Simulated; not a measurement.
# Re: response to strain

Re is deformed so: zz strain of -3 %. What stress and forces result, by LAPW, PAW and all-electron datasets made for the crystal?

Program: an electronic-structure code. Level of theory: DFT LDA, scalar-relativistic. These are calculated values, not measurements.

### Step 1. Starting point

It takes space group Fm-3m (No. 225, cubic). The conventional cell has a = 3.950 Å, b = 3.950 Å, c = 3.950 Å, α = 90.00°, β = 90.00°, γ = 90.00°. Around Re (site symmetry m-3m) lie 12 Re at 2.79 Å.

Structure file:

```xyz
1
Lattice="0.0000 1.9750 1.9750 1.9750 0.0000 1.9750 1.9750 1.9750 0.0000" Properties=species:S:1:pos:R:3 pbc="T T T"
Re    0.0000    0.0000    0.0000
```

### Step 2. The deformed structure

Space group Fm-3m before, I4/mmm after.

### Step 3. Full-potential LAPW

input.yaml reads:

```yaml
crystal:
  lattice:
    - [0.0, 1.975, 1.91575]
    - [1.975, 0.0, 1.91575]
    - [1.975, 1.975, 0.0]
  atoms:
    - { symbol: Re, position: [0.0, 0.0, 0.0] }
kpoints:
  mp_grid: { grid: [14, 14, 14] }
  band_path:
    path:
      - [0.0, 0.0, 0.0]
      - [0.0, 0.5, 0.5]
      - [0.25, 0.75, 0.5]
      - [0.0, 0.5, 0.0]
      - [0.0, 0.0, 0.0]
      - [0.5, 0.5, 0.0]
      - [0.3828515251, 0.6171484749, 0.0]
      - [-0.3828515251, 0.3828515251, 0.0]
      - [0.0, 0.0, 0.0]
    npoints: 5
scf:
  occupations: { method: fermi_dirac, width: 0.03 }
hamiltonian:
  xc: lda
  pseudopotentials: { kind: all_electron, lapw: { basis_error: 0.001 } }
output:
  forces: true
  stress: true
  eigenvalues: true
```

On the command line:

```
$ dft run input.yaml --threads 1 --pin off --max-ram 3072MiB --backend cpu --events-out ev --progress --plain --runs-dir out
```

Output, cut to the lines that bear on the results:

```text
LAPW: plane waves up to 8.538 Å⁻¹, error target 1.0e-3 eV per atom; small_component_spin mean_spin; Re in spheres of 1.376 Å, 39 of its electrons in bands, Dirac shells []
[...]
Pseudopotentials: kind: all_electron
Pseudopotential: Re, LAPW, valence charge 39, Koelling and Harmon's equation, gaussian nucleus
Functional definition: SPW92
[...]
Crystal: 1 atoms, lattice volume = 14.945 Å³
Basis set: ecut = 277.73436989174843 eV, 169 PW (Γ), FFT grids on a1, a2, −a2+a3, exchange–correlation at level 2
Bands: 24, of which v1, the nominal top of the filled ones, is band 20 counted from 1 (19 counted from 0)
Symmetry: 16 space group operations
Space group: I4/mmm (ITA 139), of the structure as read, at distance tolerance 2.5e-5 Å
k-points: 244 of 2744
[...]
SCF iter   1: F=—  HF=-453892.818548 eV  |F-HF|=—  |Δ(HF+E_count)|=         —  Δρ=3.01e-2  dr2=6.38e-2  ethr=1.62e-4  ⟨swp⟩=3.0  Hψ=37155  notcnv=0
[...]
the basis was enlarged: its passes take 331.4 KiB over the memory plan, 1 of 1 planned eigensolver slots
[...]
SCF iter   8: F=-453892.606379 eV  HF=-453892.606379 eV  |F-HF|=1.37e-8  |Δ(HF+E_count)|=   1.72e-7  Δρ=1.81e-5  dr2=3.64e-8  ethr=2.12e-9  ⟨swp⟩=2.0  Hψ=16984  notcnv=0
[...]
NSCF: frozen V_eff on 41 k-points
SCF converged after 8 iterations
Free energy (F): -453892.606379 eV
[...]
E sigma→0 (E₀):  -453892.604681 eV
Entropy (-TS):   -0.003396 eV (-3.396 meV/atom)
Fermi energy:    30.171524 eV
[...]
--- Forces (eV/Å), atoms counted from 1 ---
  atom   1  Re     0.00000000     0.00000000     0.00000000
[...]
--- Stress (GPa, compression-positive) ---
      -16.184815       0.000000       0.000000
        0.000000     -16.184815       0.000000
        0.000000       0.000000      -9.824835
  P = ⅓ Tr σ = -14.0648 GPa (-140.648 kbar)
--- Band table (eV; the first three rows and the last of 244) ---
  k-point 0: bands = ["-219.1917", "-219.1831", "-219.1713", "-219.1713", "-219.1701", "-49.8759", "-11.1493", "-11.1493", "-11.1399", "-7.0275", "-7.0242", "-7.0242", "-7.0137", "-6.9920", "-6.9920", "-6.9868", "20.1889", "28.1655", "28.1655", "28.5918", "31.1077", "31.6845", "43.3182", "48.3910"]
[...]
```

Wall time 38 s (1 thread of Arm Neoverse V1, shared host); peak memory 0.47 GiB.

Result: pressure -14.06 GPa; no gap.

### Step 4. PAW on the default files

input.yaml reads:

```yaml
crystal:
  lattice:
    - [0.0, 1.975, 1.91575]
    - [1.975, 0.0, 1.91575]
    - [1.975, 1.975, 0.0]
  atoms:
    - { symbol: Re, position: [0.0, 0.0, 0.0] }
kpoints:
  mp_grid: { grid: [14, 14, 14] }
scf:
  occupations: { method: fermi_dirac, width: 0.03 }
hamiltonian:
  xc: lda
  pseudopotentials: { kind: paw }
output:
  forces: true
  stress: true
  eigenvalues: true
  efg: { contact_densities: true }
```

On the command line:

```
$ dft run input.yaml --threads 1 --pin off --max-ram 3072MiB --backend cpu --events-out ev --progress --plain --runs-dir out
```

Output, cut to the lines that bear on the results:

```text
Re: output.efg is read without spin–orbit coupling, which moves field gradients at and beside such atoms by some per cent and up to a factor of two; PAW files take it under magnetization.noncollinear and magnetization.spin_orbit
[...]
Pseudopotentials: kind: paw
Pseudopotential: Re, paw, valence charge 15, recommended cutoff 420 eV (normal)
Functional definition: SPW92
[...]
Crystal: 1 atoms, lattice volume = 14.945 Å³
Basis set: ecut = 420 eV, 299 PW (Γ)
Bands: 12, of which v1, the nominal top of the filled ones, is band 8 counted from 1 (7 counted from 0)
Symmetry: 16 space group operations
Space group: I4/mmm (ITA 139), of the structure as read, at distance tolerance 2.5e-5 Å
k-points: 244 of 2744
[...]
SCF iter   1: F=—  HF=-10607.543877 eV  |F-HF|=—  |Δ(HF+E_count)|=         —  Δρ=8.44e-3  dr2=4.88e-3  ethr=1.77e-3  ⟨swp⟩=5.6  Hψ=16371  notcnv=0
[...]
SCF converged after 6 iterations
Free energy (F): -10607.542795 eV
[...]
E sigma→0 (E₀):  -10607.541097 eV
Entropy (-TS):   -0.003396 eV (-3.396 meV/atom)
Fermi energy:    23.451426 eV
[...]
--- Forces (eV/Å), atoms counted from 1 ---
  atom   1  Re     0.00000000     0.00000000     0.00000000
[...]
--- Stress (GPa, compression-positive) ---
      -16.269655       0.000000       0.000000
        0.000000     -16.269655       0.000000
        0.000000       0.000000      -9.909446
  P = ⅓ Tr σ = -14.1496 GPa (-141.496 kbar)
--- PAW observables at the nuclei: V_zz in 10²¹ V/m², potentials from the cell's mean, atoms counted from 1 ---
  atom   1  Re V_zz =    +2.475579   η = 0.0000   by run symmetry: allowed
            electrostatic potential = -15143.747191 V   contact ρ = 9507421.878320 e/Å³
--- Band table (eV; the first three rows and the last of 244) ---
  k-point 0: bands = ["-56.5897", "-17.8665", "-17.8665", "-17.8568", "13.4725", "21.4456", "21.4456", "21.8720", "24.3878", "24.9644", "36.5995", "41.6725"]
[...]
```

Run time: 4 s. Hardware: 1 thread of Arm Neoverse V1, shared host; peak memory 0.35 GiB.

This run gives: pressure -14.15 GPa; no gap; Vzz Re 2.48 (η = 0.00) (10²¹ V/m²).

### Step 5. All-electron PAW on datasets made for the crystal

Changes to input.yaml since step 4:

```diff
@@ -13,3 +13,3 @@
   xc: lda
-  pseudopotentials: { kind: paw }
+  pseudopotentials: { kind: all_electron, datasets: crystal }
 output:
```

On the command line:

```
$ dft run input.yaml --threads 1 --pin off --max-ram 3072MiB --backend cpu --events-out ev --progress --plain --runs-dir out
```

Output, cut to the lines that bear on the results:

```text
[...]
Re: output.efg is read without spin–orbit coupling, which moves field gradients at and beside such atoms by some per cent and up to a factor of two; PAW files take it under magnetization.noncollinear and magnetization.spin_orbit
[...]
Pseudopotentials: kind: all_electron
Pseudopotential: Re, paw, valence charge 29, recommended cutoff 280 eV (normal), Koelling and Harmon's equation, gaussian nucleus
Functional definition: SPW92
[...]
Crystal: 1 atoms, lattice volume = 14.945 Å³
Basis set: ecut = 280 eV, 169 PW (Γ)
Bands: 12, of which v1, the nominal top of the filled ones, is band 8 counted from 1 (7 counted from 0)
Symmetry: 16 space group operations
Space group: I4/mmm (ITA 139), of the structure as read, at distance tolerance 2.5e-5 Å
k-points: 244 of 2744
[...]
Fermi energy:    30.171594 eV
[...]
  The terms above E_closure are by the made datasets' own strengths, without shells solved beside the bands.
--- Forces (eV/Å), atoms counted from 1 ---
  atom   1  Re     0.00000000     0.00000000    -0.00000000
[...]
--- Stress (GPa, compression-positive) ---
      -16.186823       0.000000       0.000000
        0.000000     -16.186823       0.000000
        0.000000       0.000000      -9.827613
  P = ⅓ Tr σ = -14.0671 GPa (-140.671 kbar)
  It holds what live shells' own plane waves past their cutoff add
--- PAW observables at the nuclei: V_zz in 10²¹ V/m², potentials from the cell's mean, atoms counted from 1 ---
  atom   1  Re V_zz =    +2.459168   η = 0.0000   by run symmetry: allowed
            electrostatic potential = -15137.487153 V   contact ρ = 9502202.055993 e/Å³
--- Band table (eV; the first three rows and the last of 244) ---
  k-point 0: bands = ["-49.8757", "-11.1493", "-11.1493", "-11.1396", "20.1889", "28.1654", "28.1654", "28.5918", "31.1078", "31.6848"]
[...]
```

Wall time 27 s (1 thread of Arm Neoverse V1, shared host); peak memory 0.67 GiB.

In short: pressure -14.07 GPa; no gap; Vzz Re 2.46 (η = 0.00) (10²¹ V/m²).

### Step 6. Stress and forces compared

Stress (GPa, compression positive):

```csv
method,xx,yy,zz,yz,xz,xy
LAPW,-16.18,-16.18,-9.82,0.00,0.00,0.00
PAW,-16.27,-16.27,-9.91,0.00,0.00,0.00
crystal datasets,-16.19,-16.19,-9.83,0.00,0.00,0.00
```

| method | pressure (GPa) | Vzz Re (10²¹ V/m²) | SCF cycles, all passes |
| --- | --- | --- | --- |
| LAPW | -14.06 | – | 8 |
| PAW | -14.15 | 2.48 | 6 |
| crystal datasets | -14.07 | 2.46 | 7 |

### Step 7. What came out

```
                                 quantity                                                 value
                                 pressure  LAPW -14.06, PAW -14.15, crystal datasets -14.07 GPa
largest shear or deviatoric stress (LAPW)                                              4.24 GPa
```

What this shows: The largest part of the stress beyond the pressure is 4.24 GPa in size, in the zz component. No run of the undeformed cell stands beside it, so the pressure holds what the given cell had before the change. PAW: stress within 0.08 GPa of LAPW. Crystal datasets: stress within 0.01 GPa of LAPW. Spin-orbit coupling is left out, though the cell holds Re; in elements this heavy it can shift bands and gaps by tenths of an eV.
